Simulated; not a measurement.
This script for the Python package of the program (0.2.0) starts 4 runs on ScBPd₃, space group Pm-3m. What input does the engine get in each?

Script `scbpd3_drho.py`:
```python
"""Density difference of ScBPd3 against its sublattices."""

import dft as az
import numpy as np

vectors0 = np.array([
    [4.234957, 0.0, 0.0],
    [0.0, 4.234957, 0.0],
    [0.0, 0.0, 4.234957],
])
sites = [
    ("Sc", (0.0, 0.0, 0.0)),
    ("B", (0.5, 0.5, 0.5)),
    ("Pd", (0.0, 0.5, 0.5)),
    ("Pd", (0.5, 0.5, 0.0)),
    ("Pd", (0.5, 0.0, 0.5)),
]


def on_lattice(cell):
    crystal = az.Crystal(lattice=az.Lattice.of(cell))
    for symbol, position in sites:
        crystal = crystal.atom(symbol, position)
    return crystal

# one cutoff and one grid for all runs, so that the fields can be subtracted
def solve(crystal):
    return (
        crystal.calculation()
        .functional(az.Functional.PBESOL)
        .occupations("cold")
        .basis(460, grid_basis="typed")
        .kpoints(6, 6, 6)
        .density()
        .run(threads=1)
    )


whole = solve(on_lattice(vectors0))
difference = whole.density().channels[0].density_e_per_ang3.copy()
binding = whole.report["free_energy_ev"]
for element in ["Sc", "B", "Pd"]:
    part = az.Crystal(lattice=az.Lattice.of(vectors0))
    for symbol, position in sites:
        if symbol == element:
            part = part.atom(symbol, position)
    alone = solve(part)
    difference -= alone.density().channels[0].density_e_per_ang3
    binding -= alone.report["free_energy_ev"]
    print(f"{element} sublattice: {alone.report['n_electrons']:g} electrons, {alone.report['n_iterations']} iterations")

voxel = abs(np.linalg.det(vectors0)) / difference.size
print(f"energy of the crystal less its unpolarised sublattices: {binding / len(sites):.4f} eV/atom")
print(f"net charge of the difference {difference.sum() * voxel:.5f} e, charge rearranged {0.5 * np.abs(difference).sum() * voxel:.3f} e")
print(f"extremes {difference.min():.4f} and {difference.max():.4f} e/A^3")
for (symbol, position) in sites:
    index = tuple(int(round(p * n)) % n for p, n in zip(position, difference.shape))
    print(f"  change of the pseudo-density at the grid point nearest {symbol}: {difference[index]:+.4f} e/A^3")
```

Run 1:
```yaml
crystal:
  lattice:
    - [4.234957, 0.0, 0.0]
    - [0.0, 4.234957, 0.0]
    - [0.0, 0.0, 4.234957]
  atoms:
    - { symbol: Sc, position: [0.0, 0.0, 0.0] }
    - { symbol: B, position: [0.5, 0.5, 0.5] }
    - { symbol: Pd, position: [0.0, 0.5, 0.5] }
    - { symbol: Pd, position: [0.5, 0.5, 0.0] }
    - { symbol: Pd, position: [0.5, 0.0, 0.5] }
basis:
  ecutwfc: 460.0
  fft_grid_basis: typed
kpoints:
  mp_grid:
    grid: [6, 6, 6]
hamiltonian:
  xc: pbesol
scf:
  occupations:
    method: cold
output:
  write_density: true
```

Run 2, against run 1:
```diff
-    - { symbol: B, position: [0.5, 0.5, 0.5] }
-    - { symbol: Pd, position: [0.0, 0.5, 0.5] }
-    - { symbol: Pd, position: [0.5, 0.5, 0.0] }
-    - { symbol: Pd, position: [0.5, 0.0, 0.5] }
```

Run 3, against run 1:
```diff
-    - { symbol: Sc, position: [0.0, 0.0, 0.0] }
-    - { symbol: Pd, position: [0.0, 0.5, 0.5] }
-    - { symbol: Pd, position: [0.5, 0.5, 0.0] }
-    - { symbol: Pd, position: [0.5, 0.0, 0.5] }
```

Run 4, against run 1:
```diff
-    - { symbol: Sc, position: [0.0, 0.0, 0.0] }
-    - { symbol: B, position: [0.5, 0.5, 0.5] }
```

```console
$ python scbpd3_drho.py
Sc sublattice: 11 electrons, 6 iterations
B sublattice: 3 electrons, 7 iterations
Pd sublattice: 54 electrons, 6 iterations
energy of the crystal less its unpolarised sublattices: -3.1910 eV/atom
net charge of the difference 0.00000 e, charge rearranged 0.777 e
extremes -0.5166 and 0.1623 e/A^3
  change of the pseudo-density at the grid point nearest Sc: -0.1240 e/A^3
  change of the pseudo-density at the grid point nearest B: -0.1446 e/A^3
  change of the pseudo-density at the grid point nearest Pd: +0.0199 e/A^3
  change of the pseudo-density at the grid point nearest Pd: +0.0199 e/A^3
  change of the pseudo-density at the grid point nearest Pd: +0.0199 e/A^3
```

Caveats:
- The mesh is modest for a metal, so energies can be off by several to tens of meV an atom and pressures by half a GPa or more; differences at equal mesh fare better.
- The fields are valence quantities on the plane-wave grid; their values near the nuclei depend on the potentials.
- This cell is a computed structure, which may not be the phase found in nature.
- Charge moved counts every rearrangement, bonding and polarisation too, and is no transfer between atoms; the bare sublattices are artificial references. Values near the nuclei depend on the potentials.
- Hardware and time: 7.8 s on 1 thread of Intel(R) Xeon(R) Platinum 8488C (Sapphire Rapids), with other jobs on the host, peak memory 0.45 GiB.
